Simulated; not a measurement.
# P: random displacements

Aim: for P, see what random moves of the atoms cost.

Program: an electronic-structure code. Level of theory: DFT r2SCAN, scalar-relativistic, plane waves, PAW. These are calculated values, not measurements.

## (1) The structure to begin with

Symmetry: Pmna, No. 53, orthorhombic system. The conventional cell has a = 3.284 Å, b = 34.857 Å, c = 4.632 Å, α = 90.00°, β = 90.00°, γ = 90.00°. P (site symmetry m) has 3 P at 2.20 to 2.24 Å in its first shell of neighbours.

Structure file:

```cif
data_structure
_symmetry_space_group_name_H-M 'P 1'
_symmetry_Int_Tables_number 1
_cell_length_a 3.2837
_cell_length_b 34.8570
_cell_length_c 4.6321
_cell_angle_alpha 90.000
_cell_angle_beta 90.000
_cell_angle_gamma 90.000
_cell_volume 530.19
loop_
_atom_site_label
_atom_site_type_symbol
_atom_site_fract_x
_atom_site_fract_y
_atom_site_fract_z
_atom_site_occupancy
P1 P 0.00000 0.97026 0.59215 1
P2 P 0.00000 0.02974 0.40785 1
P3 P 0.50000 0.02974 0.09215 1
P4 P 0.50000 0.97026 0.90785 1
```

It goes back to an entry of the Materials Project, which need not be the stable form.

The cell is taken as given, not relaxed at this level.

## (2) Zero of energy

Reference values: F = -3036.5176 eV; pressure 0.10 GPa; largest force 0.104 eV/Å; gap on the mesh 1.10 eV. It was computed beforehand with the settings of the runs below.

## (3) Next: random displacements

All atoms are moved at random with no net shift, in some cells together with a random strain.

## (4) Point rms move = 0.238 Å

The input, input.yaml:

```yaml
crystal:
  lattice:
    - [3.36120184, 0.0527785622, -0.0675268662]
    - [0.560248637, 33.3587492207, -0.4148084566]
    - [-0.0952545982, -0.0551231087, 4.9546622948]
  atoms:
    - { symbol: P, position: [0.031415372, 0.9789205504, 0.6081887492] }
    - { symbol: P, position: [-0.0111448328, 0.0300942134, 0.4157315037] }
    - { symbol: P, position: [0.5325748627, 0.0227665259, 0.068698985] }
    - { symbol: P, position: [0.447154598, 0.9682187103, 0.9073807622] }
basis:
  ecutwfc: 500
kpoints:
  mp_grid: { grid: [8, 1, 6] }
hamiltonian:
  xc: r2scan
scf:
  occupations: { method: gaussian, width: 0.05 }
output:
  forces: true
  stress: true
  eigenvalues: true
  write_density: true
  write_potential: true
  elf: true
  volumetric_format: npy
```

Launch:

```bash
$ dft run input.yaml --threads 2 --pin off --max-ram 5120MiB --backend cpu --events-out ev --progress --plain --runs-dir out
```

Standard output, cut to the lines that bear on the results:

```text
Warning: RAYON_NUM_THREADS=2 ignored (pool sized by the plan → 2); use --threads N
[...]
Pseudopotentials: kind: paw
Pseudopotential: P, paw, valence charge 5, recommended cutoff 500 eV (meta_gga), P.paw
Functional definition: r2SCAN
[...]
Crystal: 4 atoms, lattice volume = 555.110 Å³
Basis set: ecut = 500 eV, 14029 PW (Γ), exchange–correlation on 100×1000×160 points (64 copies of the dense FFT grid, shifted against one another)
Bands: 14, of which v1, the nominal top of the filled ones, is band 10 counted from 1 (9 counted from 0)
Symmetry: 1 space group operations
Space group: P1 (ITA 1), of the structure as read, at distance tolerance 8.2e-5 Å
k-points: 26 of 48 (time reversal used)
[...]
SCF iter   1: F=—  HF=-3034.417030 eV  |F-HF|=—  |Δ(HF+E_count)|=         —  Δρ=2.67e-3  dr2=7.92e-2  dr2_τ=5.25e-2  ethr=1.77e-3  ⟨swp⟩=13.0  Hψ=3949  notcnv=0
[...]
SCF iter   7: F=-3034.429817 eV  HF=-3034.429817 eV  |F-HF|=8.77e-8  |Δ(HF+E_count)|=   1.86e-6  Δρ=3.78e-6  dr2=9.94e-8  dr2_τ=3.60e-9  ethr=5.00e-10  ⟨swp⟩=15.5  Hψ=4407  notcnv=0
[...]
WARN: The output density's exchange-correlation potential varies sharply where the density is thin. Do not read a vacuum level from v_tot or v_xc, or from such a field of the output density. On a cell that repeats whose density bears no net charge and no dipole along the vacuum's axis use [...]
SCF converged after 7 iterations
Free energy (F): -3034.429817 eV
[...]
E sigma→0 (E₀):  -3034.429488 eV
Entropy (-TS):   -0.000658 eV (-0.164 meV/atom)
Fermi energy:    -3.305054 eV
[...]
--- Forces (eV/Å), atoms counted from 1 ---
  atom   1  P     -2.38037405    -4.08674466     0.12655016
  atom   2  P      0.48143160     3.54950115    -2.79548071
  atom   3  P     -0.35376302     3.52089231     2.84386306
  atom   4  P      2.25267054    -2.98380207    -0.17493745
[...]
--- Stress (GPa, compression-positive) ---
        0.222419      -0.155484       1.360761
       -0.155484       3.540464      -0.141132
        1.360760      -0.141132       0.320917
  P = ⅓ Tr σ = 1.3613 GPa (13.613 kbar)
--- Band table (eV; the first three rows and the last of 26) ---
  k-point 0: bands = ["-19.8939", "-16.0475", "-15.2521", "-9.7959", "-9.1173", "-8.3550", "-7.0770", "-5.1266", "-4.3567", "-3.3433", "-3.2667", "-1.9639", "-0.6764", "-0.4957"]
[...]
```

Wall time 40 s (2 threads of Arm Neoverse V2, shared host); peak memory 1.6 GiB.

Density in a lattice plane of the grid's cell (edges 33.37 and 4.96 Å, at 0.031 of the third edge), which holds P.

Ten even steps from ' ' (0.00 e/Å³) to '@' (1.04 e/Å³):
```
::                                            ::
**..                                          **
@@**                                          ++
--++                                            
....                                            
                                                
```
Columns run along the first of these edges and rows up along the second, over one cell in 24 and 6 even steps from the bottom left corner. Atoms in the plane (fractional): P at (0.98, 0.61), P at (0.03, 0.42).

ELF in the same plane.

Ten even steps from ' ' (0.00) to '@' (0.96):
```
==                                            --
##**--                                        ##
@@%%@@                                      ++@@
++****                                        **
::--                                            
                                              ..
```
Columns run along the first of these edges and rows up along the second, over one cell in 24 and 6 even steps from the bottom left corner. Atoms in the plane (fractional): P at (0.98, 0.61), P at (0.03, 0.42).

Both are smooth fields of the valence electrons: close to the nuclei they are not physical.

The highest ELF values outside the cores: 0.99 beside P, off the lines to its neighbours, 1.0 Å from P; 0.92 on the P–P line, 1.0 Å from P.

## (5) At rms move = 0.429 Å

The input, input.yaml:

```yaml
crystal:
  lattice:
    - [3.28372772, 0.0, 0.0]
    - [0.0, 34.85703099, 0.0]
    - [0.0, 0.0, 4.63208471]
  atoms:
    - { symbol: P, position: [-0.0135043628, 0.976878943, 0.5014684802] }
    - { symbol: P, position: [0.0288436538, 0.0199056009, 0.4951176825] }
    - { symbol: P, position: [0.4055538088, 0.0352731838, 0.0814735225] }
    - { symbol: P, position: [0.5791069002, 0.9679422723, 0.9219403147] }
basis:
  ecutwfc: 500
kpoints:
  mp_grid: { grid: [8, 1, 6] }
hamiltonian:
  xc: r2scan
scf:
  occupations: { method: gaussian, width: 0.05 }
output:
  forces: true
  stress: true
  eigenvalues: true
```

Launch:

```bash
$ dft run input.yaml --threads 2 --pin off --max-ram 5120MiB --backend cpu --events-out ev --progress --plain --runs-dir out
```

Standard output, cut to the lines that bear on the results:

```text
[...]
SCF converged after 7 iterations
Free energy (F): -3026.275250 eV
[...]
E sigma→0 (E₀):  -3026.274427 eV
Entropy (-TS):   -0.001646 eV (-0.412 meV/atom)
Fermi energy:    -3.313652 eV
[...]
--- Forces (eV/Å), atoms counted from 1 ---
  atom   1  P     -4.02019048   -40.33797017     2.08458079
  atom   2  P      3.94523333    40.64651189    -2.03656006
  atom   3  P      0.21216743    -1.40143802     0.06756665
  atom   4  P     -0.13726274     1.09283473    -0.11562966
[...]
--- Stress (GPa, compression-positive) ---
       -0.357152       1.931469       0.295943
        1.931470      17.456792      -0.870535
        0.295943      -0.870532      -1.034062
  P = ⅓ Tr σ = 5.3552 GPa (53.552 kbar)
--- Band table (eV; the first three rows and the last of 26) ---
  k-point 0: bands = ["-20.1485", "-14.6500", "-14.2980", "-9.9194", "-8.3858", "-7.9769", "-6.7408", "-5.4199", "-4.5936", "-2.4598", "-2.2101", "-1.4431", "-0.8397", "-0.2285"]
[...]
```

Run time: 25 s. Hardware: 2 threads of Arm Neoverse V2, shared host; peak memory 1.4 GiB.

## (6) At rms move = 0.248 Å

The input, input.yaml:

```yaml
crystal:
  lattice:
    - [3.4181531625, 0.0819435812, 0.0374884925]
    - [0.8698376338, 34.692236398, 0.8143667537]
    - [0.0528819341, 0.1082196527, 4.6986941602]
  atoms:
    - { symbol: P, position: [-0.0147841559, 0.9711316528, 0.594818864] }
    - { symbol: P, position: [0.0703144454, 0.0345210966, 0.4107546862] }
    - { symbol: P, position: [0.408603575, 0.023174087, 0.0800136507] }
    - { symbol: P, position: [0.5358661355, 0.9711731636, 0.9144127991] }
basis:
  ecutwfc: 500
kpoints:
  mp_grid: { grid: [8, 1, 6] }
hamiltonian:
  xc: r2scan
scf:
  occupations: { method: gaussian, width: 0.05 }
output:
  forces: true
  stress: true
  eigenvalues: true
```

Launch:

```bash
$ dft run input.yaml --threads 2 --pin off --max-ram 5120MiB --backend cpu --events-out ev --progress --plain --runs-dir out
```

Standard output, cut to the lines that bear on the results:

```text
Warning: RAYON_NUM_THREADS=2 ignored (pool sized by the plan → 2); use --threads N
[...]
[... 3 set-up lines as earlier in the session ...]
[...]
Crystal: 4 atoms, lattice volume = 556.489 Å³
Basis set: ecut = 500 eV, 14183 PW (Γ), exchange–correlation on 100×1024×144 points (64 copies of the dense FFT grid, shifted against one another)
Bands: 14, of which v1, the nominal top of the filled ones, is band 10 counted from 1 (9 counted from 0)
[... 2 set-up lines as earlier in the session ...]
k-points: 26 of 48 (time reversal used)
[...]
SCF iter   1: F=—  HF=-3034.552368 eV  |F-HF|=—  |Δ(HF+E_count)|=         —  Δρ=2.60e-3  dr2=6.21e-2  dr2_τ=4.60e-2  ethr=1.77e-3  ⟨swp⟩=12.3  Hψ=3794  notcnv=0
[...]
SCF iter   7: F=-3034.567607 eV  HF=-3034.567607 eV  |F-HF|=3.03e-8  |Δ(HF+E_count)|=   6.48e-7  Δρ=3.39e-6  dr2=9.64e-8  dr2_τ=2.73e-9  ethr=5.00e-10  ⟨swp⟩=10.4  Hψ=2457  notcnv=0
[...]
SCF converged after 7 iterations
Free energy (F): -3034.567607 eV
[...]
E sigma→0 (E₀):  -3034.567322 eV
Entropy (-TS):   -0.000570 eV (-0.142 meV/atom)
Fermi energy:    -3.317613 eV
[...]
--- Forces (eV/Å), atoms counted from 1 ---
  atom   1  P      1.34964550     1.16300945     0.21754857
  atom   2  P     -2.37234844    -1.16270623     1.38108502
  atom   3  P      2.32337222     3.34835072    -1.07418294
  atom   4  P     -1.30068241    -3.34875227    -0.52441508
[...]
--- Stress (GPa, compression-positive) ---
        0.496302      -0.315823      -1.452390
       -0.315823       1.001079       0.296589
       -1.452391       0.296588       0.685250
  P = ⅓ Tr σ = 0.7275 GPa (7.275 kbar)
--- Band table (eV; the first three rows and the last of 26) ---
  k-point 0: bands = ["-19.3105", "-16.3966", "-13.8556", "-9.4492", "-8.8658", "-8.0546", "-6.8079", "-5.8456", "-3.8573", "-3.3608", "-3.2746", "-2.1998", "-2.0109", "0.4203"]
[...]
```

Run time: 27 s. Hardware: 2 threads of Arm Neoverse V2, shared host; peak memory 1.5 GiB.

## (7) At rms move = 0.053 Å

The input, input.yaml:

```yaml
crystal:
  lattice:
    - [3.3521572516, 0.0621624601, 0.252354837]
    - [0.6598594597, 35.623569967, -0.7477630742]
    - [0.3559762202, -0.0993688161, 5.1827350632]
  atoms:
    - { symbol: P, position: [0.0046344753, 0.9706636872, 0.5915797982] }
    - { symbol: P, position: [-0.0192034722, 0.0289154865, 0.4139192019] }
    - { symbol: P, position: [0.5147217723, 0.0289957236, 0.0923693983] }
    - { symbol: P, position: [0.4998472246, 0.9714251026, 0.9021316017] }
basis:
  ecutwfc: 500
kpoints:
  mp_grid: { grid: [8, 1, 6] }
hamiltonian:
  xc: r2scan
scf:
  occupations: { method: gaussian, width: 0.05 }
output:
  forces: true
  stress: true
  eigenvalues: true
```

Launch:

```bash
$ dft run input.yaml --threads 2 --pin off --max-ram 5120MiB --backend cpu --events-out ev --progress --plain --runs-dir out
```

Standard output, cut to the lines that bear on the results:

```text
Warning: RAYON_NUM_THREADS=2 ignored (pool sized by the plan → 2); use --threads N
[...]
[... 3 set-up lines as earlier in the session ...]
[...]
Crystal: 4 atoms, lattice volume = 615.206 Å³
Basis set: ecut = 500 eV, 15609 PW (Γ), exchange–correlation on 100×1080×160 points (64 copies of the dense FFT grid, shifted against one another)
Bands: 14, of which v1, the nominal top of the filled ones, is band 10 counted from 1 (9 counted from 0)
[... 1 set-up line as earlier in the session ...]
Space group: P1 (ITA 1), of the structure as read, at distance tolerance 8.5e-5 Å
k-points: 26 of 48 (time reversal used)
[...]
SCF iter   1: F=—  HF=-3035.791681 eV  |F-HF|=—  |Δ(HF+E_count)|=         —  Δρ=2.06e-3  dr2=4.19e-2  dr2_τ=2.23e-2  ethr=1.77e-3  ⟨swp⟩=11.3  Hψ=3448  notcnv=0
[...]
SCF iter   8: F=-3035.800740 eV  HF=-3035.800740 eV  |F-HF|=2.55e-8  |Δ(HF+E_count)|=   9.87e-7  Δρ=1.57e-6  dr2=4.63e-8  dr2_τ=7.82e-10  ethr=5.00e-10  ⟨swp⟩=9.0  Hψ=2279  notcnv=0
[...]
SCF converged after 8 iterations
Free energy (F): -3035.800740 eV
[...]
E sigma→0 (E₀):  -3035.800740 eV
Fermi energy:    -3.606632 eV
[...]
--- Forces (eV/Å), atoms counted from 1 ---
  atom   1  P      1.19886483     0.35709479     0.39608133
  atom   2  P     -0.41300075    -0.28068752    -1.20445828
  atom   3  P      0.14849567    -0.22910930     1.52305302
  atom   4  P     -0.93436036     0.15278755    -0.71467866
[...]
--- Stress (GPa, compression-positive) ---
       -0.727370      -0.143511      -0.993494
       -0.143511      -0.280982       0.181061
       -0.993494       0.181061      -1.600391
  P = ⅓ Tr σ = -0.8696 GPa (-8.696 kbar)
--- Band table (eV; the first three rows and the last of 26) ---
  k-point 0: bands = ["-18.7024", "-16.2139", "-13.8884", "-9.2584", "-9.2030", "-8.2014", "-6.3451", "-5.4255", "-4.7172", "-4.0815", "-2.5044", "-2.2446", "-1.3482", "0.3611"]
[...]
```

Wall time 32 s (2 threads of Arm Neoverse V2, shared host); peak memory 1.7 GiB.

## (8) Point rms move = 0.278 Å

The input, input.yaml:

```yaml
crystal:
  lattice:
    - [3.28372772, 0.0, 0.0]
    - [0.0, 34.85703099, 0.0]
    - [0.0, 0.0, 4.63208471]
  atoms:
    - { symbol: P, position: [0.0125865762, 0.9761333481, 0.6197277233] }
    - { symbol: P, position: [0.0125418586, 0.0258973411, 0.4288785955] }
    - { symbol: P, position: [0.4133503611, 0.0259034232, 0.0334409162] }
    - { symbol: P, position: [0.5615212041, 0.9720658876, 0.917952765] }
basis:
  ecutwfc: 500
kpoints:
  mp_grid: { grid: [8, 1, 6] }
hamiltonian:
  xc: r2scan
scf:
  occupations: { method: gaussian, width: 0.05 }
output:
  forces: true
  stress: true
  eigenvalues: true
```

Launch:

```bash
$ dft run input.yaml --threads 2 --pin off --max-ram 5120MiB --backend cpu --events-out ev --progress --plain --runs-dir out
```

Standard output, cut to the lines that bear on the results:

```text
Warning: RAYON_NUM_THREADS=2 ignored (pool sized by the plan → 2); use --threads N
[...]
[... 3 set-up lines as earlier in the session ...]
[...]
Crystal: 4 atoms, lattice volume = 530.193 Å³
Basis set: ecut = 500 eV, 13393 PW (Γ), exchange–correlation on 96×1024×144 points (64 copies of the dense FFT grid, shifted against one another)
Bands: 14, of which v1, the nominal top of the filled ones, is band 10 counted from 1 (9 counted from 0)
[... 1 set-up line as earlier in the session ...]
Space group: P1 (ITA 1), of the structure as read, at distance tolerance 8.1e-5 Å
k-points: 26 of 48 (time reversal used)
[...]
SCF iter   1: F=—  HF=-3034.247864 eV  |F-HF|=—  |Δ(HF+E_count)|=         —  Δρ=2.60e-3  dr2=7.27e-2  dr2_τ=6.15e-2  ethr=1.77e-3  ⟨swp⟩=13.1  Hψ=4092  notcnv=0
[...]
SCF iter   7: F=-3034.272718 eV  HF=-3034.272718 eV  |F-HF|=6.81e-8  |Δ(HF+E_count)|=   4.68e-7  Δρ=2.80e-6  dr2=3.26e-8  dr2_τ=1.38e-9  ethr=5.00e-10  ⟨swp⟩=10.9  Hψ=2425  notcnv=0
[...]
SCF converged after 7 iterations
Free energy (F): -3034.272718 eV
[...]
E sigma→0 (E₀):  -3034.272116 eV
Entropy (-TS):   -0.001206 eV (-0.301 meV/atom)
Fermi energy:    -3.177061 eV
[...]
--- Forces (eV/Å), atoms counted from 1 ---
  atom   1  P      1.79751843    -4.82172847    -0.44402105
  atom   2  P     -0.57718284     4.90737506    -3.39999272
  atom   3  P      0.42206268     2.93021841     2.91933963
  atom   4  P     -1.64239914    -3.01588824     0.92469198
[...]
--- Stress (GPa, compression-positive) ---
        1.037633      -0.010916      -0.909601
       -0.010917       4.237738      -0.291391
       -0.909601      -0.291391       0.821379
  P = ⅓ Tr σ = 2.0323 GPa (20.323 kbar)
--- Band table (eV; the first three rows and the last of 26) ---
  k-point 0: bands = ["-20.3899", "-15.8981", "-14.9167", "-10.0544", "-9.0840", "-8.0135", "-7.5070", "-5.3558", "-4.4668", "-2.9398", "-2.3034", "-1.8378", "-0.8793", "0.3280"]
[...]
```

Run time: 25 s. Hardware: 2 threads of Arm Neoverse V2, shared host; peak memory 1.4 GiB.

## (9) Results of the scan

The scan, with free energies counted from the undisturbed cell:

| rms move (Å) | ΔE (meV/atom) | largest force (eV/Å) | shortest distance (Å) | pressure (GPa) | gap on the mesh (eV) |
| --- | --- | --- | --- | --- | --- |
| 0.000 | 0.0 | 0.10 | 2.20 | 0.1 | 1.10 |
| 0.053 | 179.2 | 1.55 | 2.17 | -0.9 | 0.95 |
| 0.238 | 521.9 | 4.73 | 1.97 | 1.4 | 0.08 |
| 0.248 | 487.5 | 4.21 | 1.96 | 0.7 | 0.09 |
| 0.278 | 561.2 | 6.00 | 1.95 | 2.0 | 0.00 |
| 0.429 | 2560.6 | 40.89 | 1.51 | 5.4 | 0.00 |

Where the gap reads zero, the mesh chosen for the insulator is on the coarse side.

## (10) Outcome

| quantity | value |
| --- | --- |
| costliest cell | 2560.6 meV/atom at an rms move of 0.429 Å |

What this shows: The cost runs from 179.2 to 2560.6 meV/atom. Energy over the square of the rms move lies between 7.3 and 63.1 eV/Å² per atom; a harmonic solid under isotropic random moves would keep it roughly constant, while strain and close contacts change it. The gap on the mesh, 1.10 eV at the start, reads zero at rms move = 0.278. The cell holds empty space of several Å, a single layer or slab in vacuum, so volume, pressure and the long edge depend on that space. Where forces pass 15 eV/Å atoms stand far too close, the PAW spheres overlap strongly and those numbers are rough.
